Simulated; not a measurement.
Nudged elastic band run: Si12O23, charge +1

input.yaml

```yaml
crystal:
  lattice:
    - [-2.49825, 4.327096, 5.457]
    - [4.9965, 0.0, 5.457]
    - [4.9965, 8.654192, 0.0]
  atoms:
    - { symbol: Si, position: [0.74280379, 0.25693686, 0.13294754] }
    - { symbol: Si, position: [0.16707338, 0.15837703, 0.16457518] }
    - { symbol: Si, position: [0.59884298, 0.05966118, 0.97389705] }
    - { symbol: O, position: [0.98151758, 0.22307896, 0.09449634] }
    - { symbol: O, position: [0.36313351, 0.07090852, 0.04911276] }
    - { symbol: O, position: [0.13233768, 0.71951641, 0.04916659] }
    - { symbol: O, position: [0.1267351, 0.98586292, 0.32157647] }
    - { symbol: O, position: [0.19362917, 0.34445005, 0.20131617] }
    - { symbol: O, position: [0.69414985, 0.09055056, 0.08648046] }
    - { symbol: Si, position: [0.73288933, 0.25942263, 0.64176464] }
    - { symbol: Si, position: [0.1717873, 0.17544902, 0.65051763] }
    - { symbol: Si, position: [0.59709639, 0.07390249, 0.46445538] }
    - { symbol: O, position: [0.97224807, 0.22452666, 0.60039348] }
    - { symbol: O, position: [0.35861721, 0.09378421, 0.52697695] }
    - { symbol: O, position: [0.15306136, 1.01738769, 0.81120166] }
    - { symbol: O, position: [0.20838797, 0.37667098, 0.66609721], spin: 0.06 }
    - { symbol: O, position: [0.68335495, 0.10559111, 0.5824041] }
    - { symbol: Si, position: [0.23029773, 0.75909103, 0.38120676] }
    - { symbol: Si, position: [0.66742779, 0.66319454, 0.41426014] }
    - { symbol: Si, position: [0.08475763, 0.56855903, 0.21151777] }
    - { symbol: O, position: [0.45951799, 0.72263739, 0.36708018], spin: 0.05 }
    - { symbol: O, position: [0.84778119, 0.5957075, 0.28004632] }
    - { symbol: O, position: [0.64386984, 0.23776783, 0.30806934] }
    - { symbol: O, position: [0.64517923, 0.48702712, 0.5634868] }
    - { symbol: O, position: [0.70029193, 0.85176286, 0.44364748] }
    - { symbol: O, position: [0.17796568, 0.60789742, 0.32497421] }
    - { symbol: Si, position: [0.23850516, 0.78363292, 0.87499148] }
    - { symbol: Si, position: [0.67159852, 0.66713201, 0.90021531] }
    - { symbol: Si, position: [0.09396279, 0.58682452, 0.69930027] }
    - { symbol: O, position: [0.47576873, 0.73641128, 0.8414283] }
    - { symbol: O, position: [0.85972185, 0.61345085, 0.76064688] }
    - { symbol: O, position: [0.63332361, 0.22673005, 0.81778679] }
    - { symbol: O, position: [0.65646331, 0.47652573, 0.03973325] }
    - { symbol: O, position: [0.70582216, 0.8416654, 0.94611001] }
    - { symbol: O, position: [0.19520812, 0.66179194, 0.78167677] }
magnetization:
  spin_polarized: true
total_charge: 1
basis:
  ecutwfc: 420.0
kpoints:
  mp_grid: { grid: [2, 2, 2] }
hamiltonian:
  xc: pbe
  pseudopotentials: { kind: paw, paw: { folder: soft_1 } }
scf:
  occupations: { method: fermi_dirac, width: 0.05 }
  lower_state_search: "off"
neb:
  images: 5
  f_tol: 0.03
  initial_path: idpp
  max_iterations: 27
  spring: 1.0
  final_atoms:
    - { symbol: Si, position: [0.76969714, 0.23267974, 0.11008199] }
    - { symbol: Si, position: [0.17055037, 0.15616408, 0.17762159] }
    - { symbol: Si, position: [0.5824905, 0.09740911, 0.93537127] }
    - { symbol: O, position: [0.98617608, 0.13088489, 0.13669619] }
    - { symbol: O, position: [0.36050353, 0.14325455, 0.03603214] }
    - { symbol: O, position: [0.15228424, 0.72562488, 0.05074079] }
    - { symbol: O, position: [0.21642831, 0.97530163, 0.31799807] }
    - { symbol: O, position: [0.11825642, 0.36364562, 0.21877891] }
    - { symbol: O, position: [0.73720213, 0.1504061, -0.00912739] }
    - { symbol: Si, position: [0.75480785, 0.2562242, 0.60962081] }
    - { symbol: Si, position: [0.16127004, 0.16072854, 0.66804493] }
    - { symbol: Si, position: [0.56539311, 0.11478468, 0.43829456] }
    - { symbol: O, position: [0.9720392, 0.13626275, 0.63493125] }
    - { symbol: O, position: [0.33751481, 0.19987443, 0.52019255] }
    - { symbol: O, position: [0.24096095, 0.96524031, 0.78690766] }
    - { symbol: O, position: [0.09072267, 0.34796701, 0.74274294] }
    - { symbol: O, position: [0.71638643, 0.17989162, 0.48977312] }
    - { symbol: Si, position: [0.2397549, 0.7423922, 0.39844548] }
    - { symbol: Si, position: [0.664712, 0.67601803, 0.42590462] }
    - { symbol: Si, position: [0.06978869, 0.59429868, 0.21574901] }
    - { symbol: O, position: [0.4646369, 0.64345854, 0.41181647] }
    - { symbol: O, position: [0.83278502, 0.68255378, 0.26944993] }
    - { symbol: O, position: [0.5949336, 0.20592802, 0.26101398] }
    - { symbol: O, position: [0.7468132, 0.49180998, 0.55291906] }
    - { symbol: O, position: [0.61584786, 0.87512056, 0.47863266] }
    - { symbol: O, position: [0.18419912, 0.61742302, 0.3196597] }
    - { symbol: Si, position: [0.26661748, 0.73893403, 0.88115345] }
    - { symbol: Si, position: [0.6843638, 0.65566509, 0.91314551] }
    - { symbol: Si, position: [0.06600155, 0.57609236, 0.72646712] }
    - { symbol: O, position: [0.50511193, 0.63929911, 0.86413095] }
    - { symbol: O, position: [1.08709948, 0.72326219, 0.56558753] }
    - { symbol: O, position: [0.58668165, 0.21515975, 0.76533896] }
    - { symbol: O, position: [0.75827136, 0.47244401, 0.03898434] }
    - { symbol: O, position: [0.66366279, 0.86003158, 0.94313412] }
    - { symbol: O, position: [0.18223469, 0.60756516, 0.82306543] }
  order_check: true
```

Command:

```bash
$ dft run input.yaml --threads 4 --pin off --max-ram 10240MiB --backend cpu --events-out ev --progress --plain --runs-dir out
```

Output, in part (warnings, iteration lines):

```
NEB end point (image 0): max|allowed force component| = 8.410e-3 eV/Å (the criterion of neb.relax_end_points is 1.000e-2)
NEB end point (image 6): max|allowed force component| = 1.898e-2 eV/Å (the criterion of neb.relax_end_points is 1.000e-2)
NEB iter   1: max|band force component| = 5.293e0 eV/Å  barrier→ = 4.0539 eV  barrier← = 4.0416 eV  Δτ_max = 0.1500 Å  (117 SCF iters)
NEB iter   2: max|band force component| = 2.870e0 eV/Å  barrier→ = 3.4749 eV  barrier← = 3.4626 eV  Δτ_max = 0.2000 Å  (48 SCF iters)
NEB iter   3: max|band force component| = 4.991e0 eV/Å  barrier→ = 3.0638 eV  barrier← = 3.0516 eV  Δτ_max = 0.1007 Å  (51 SCF iters)
NEB iter   4: max|band force component| = 1.617e0 eV/Å  barrier→ = 2.8041 eV  barrier← = 2.7919 eV  Δτ_max = 0.1737 Å  (47 SCF iters)
NEB iter   5: max|band force component| = 1.175e0 eV/Å  barrier→ = 2.1097 eV  barrier← = 2.0975 eV  Δτ_max = 0.1660 Å  (42 SCF iters)
NEB iter   6: max|band force component| = 9.575e-1 eV/Å  barrier→ = 1.6641 eV  barrier← = 1.6519 eV  Δτ_max = 0.0592 Å  (43 SCF iters)
NEB iter   7: max|band force component| = 2.520e0 eV/Å  barrier→ = 1.5432 eV  barrier← = 1.5310 eV  CI = image 4  Δτ_max = 0.2000 Å  (40 SCF iters)
NEB iter   8: max|band force component| = 3.012e0 eV/Å  barrier→ = 1.9838 eV  barrier← = 1.9716 eV  CI = image 4  Δτ_max = 0.2000 Å  (43 SCF iters)
[... lines left out ...]
Error: NEB band did not converge after 27 iterations: max|band force component| = 1.75e-1 eV/Å (threshold 3.0e-2); raise `neb.max_iterations` in a new run, which can start from the last band evaluated (`neb.initial_path`, with `crystal.atoms` and `neb.final_atoms` set to its first and last images), …
```

It did not converge within its limit. The band didn't meet its force threshold, so its energies are provisional: the largest band force was still 0.17 eV/Å, and over the last iterations the top moved between 2.83 and 2.86 eV. Neighbouring images lie up to 2.5 Å apart, so the band is torn or far too coarse. Limits of this set-up: coarse k mesh, a small cell, in which the defect meets its images, charged cell in a uniform background, uncorrected.

Final band (atoms are numbered from 1 in the order of the input):

```
image  path coordinate (Å)  energy (eV)  Si28–O31 (Å)  Si18–O31 (Å)
    0                 0.00         0.00          1.66          3.89
    1                 0.59         0.05          1.66          3.73
    2                 1.18         0.23          1.68          3.48
    3                 1.77         1.43          2.00          2.95
    4                 2.36         2.86          2.69          2.34
    5                 4.84         0.31          3.89          1.65
    6                 7.32         0.01          3.74          1.66
```

The run took 65 min on 4 threads of Arm Neoverse V1 (shared host), peak memory 4.9 GiB.
